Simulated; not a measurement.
Debugging the spin response to a magnetic field of CsNa₃, space group Fm-3m (the Python package of the program (0.2.0)).

The script, `csna3.py`:
```python
import dft as az
import numpy as np
from tabulate import tabulate


def main() -> None:
    csna3 = (
        az.Lattice.fcc(9.462244)
        .space_group(225)
        .atom("Cs", [0.0, 0.0, 0.0])
        .atom("Na", [0.25, 0.75, 0.75])
        .atom("Na", [0.5, 0.0, 0.0])
        .primitive()
    )

    setup = csna3.calculation()
    setup = setup.occupations("fixed", width=0.1)
    setup = setup.basis(450)
    setup = setup.kpoints(4, 4, 4)
    setup = setup.functional(az.Functional.LDA)
    setup = setup.spin("collinear")
    rows = []
    for tesla in [0, 250, 500]:
        summary = (setup.magnetic_field(tesla) if tesla else setup).run(threads=1, pin="off").report
        rows.append((tesla, summary["magnetization_mub"], summary["free_energy_ev"], summary["components"].get("e_zeeman", 0.0)))
    print(tabulate(rows, headers=["B (T)", "moment muB", "F eV", "Zeeman term eV"], floatfmt=".4f", tablefmt="github"))
    slope = np.polyfit([row[0] for row in rows], [row[1] for row in rows], 1)[0]
    print(f"dM/dB = {1000 * slope:.4f} muB per 1000 T per cell")


if __name__ == "__main__":
    main()
```

```console
$ python csna3.py
DeckWarning: scf.occupations.width is set but nothing reads it: it is the width of a smearing, and this deck's scf.occupations.method fills the bands without one; leave width out of the next deck (a [...]
RunWarning: this spin-polarised run has no starting moment large enough to seed its density, and nothing else in its deck makes the two spin channels differ, so an SCF from that start keeps the [...]
RunWarning: iter 1: σ=0 fill of 18 bands saw a band overlap (occupied 3.1589 eV > unoccupied 1.5301 eV) — on an unconverged iterate often a transient of an unconverged empty band; one that stands at [...]
RunWarning: a fill by count may have filled part of one level: at k-index 0 in the ↑ solve channel the highest filled band, 3.125696 eV, and the lowest empty band, 3.125696 eV, stand 8.882e-16 eV [...]
RunWarning: the bands overlap at the fill by count (18 filled at each k-point of a channel): the highest filled level, 3.125696 eV at k-index 0 in the ↓ solve channel, stands 1.6479 eV over the [...]
|   B (T) |   moment muB |       F eV |   Zeeman term eV |
|---------|--------------|------------|------------------|
|       0 |       0.0000 | -9904.1271 |           0.0000 |
|     250 |       0.0000 | -9904.1271 |          -0.0000 |
|     500 |       0.0000 | -9904.1271 |           0.0000 |
dM/dB = 0.0000 muB per 1000 T per cell
```
(Warnings from the package without file and line, shortened, repeats left out.)

No error stopped it. What is wrong with the input all the same?

The fault: fixed occupations were asked for with a width. The change:

```diff
--- before
+++ after
@@ -16,3 +16,3 @@
     setup = csna3.calculation()
-    setup = setup.occupations("fixed", width=0.1)
+    setup = setup.occupations("cold", width=100 * az.meV)
     setup = setup.basis(450)
```

With that change:

Running `python csna3.py` prints:
```text
RunWarning: this spin-polarised run has no starting moment large enough to seed its density, so its SCF can try parallel moments of its own, which can die out, and starts no order whose moments cancel. Behind that start scf.lower_state_search: light tries no other order and makes no probe for moments, and off searches nothing, so another order or size of moments can lie lower. To look for one, give starting moments (crystal.atoms[].spin, magnetization.per_species, [...]
|   B (T) |   moment muB |       F eV |   Zeeman term eV |
|---------|--------------|------------|------------------|
|       0 |       0.0000 | -9904.3684 |           0.0000 |
|     250 |       0.1494 | -9904.3696 |          -0.0022 |
|     500 |       0.2363 | -9904.3724 |          -0.0068 |
dM/dB = 0.4726 muB per 1000 T per cell
```
(Warnings from the package without file and line, shortened.)

Total energies depend on the potentials; only differences at equal settings carry meaning. A total without «per atom» is that of the cell as typed. The mesh is modest for a metal, so energies can be off by several to tens of meV an atom and pressures by half a GPa or more; differences at equal mesh fare better. This cell is a computed structure, which may not be the phase found in nature. Orbital magnetism is left out. The response of a metal hangs strongly on mesh and smearing, and a straight-line fit holds only where the moment is linear in the field. The whole script took 22 s on 1 thread of Arm Neoverse V1, on a shared host, peak memory 0.52 GiB.
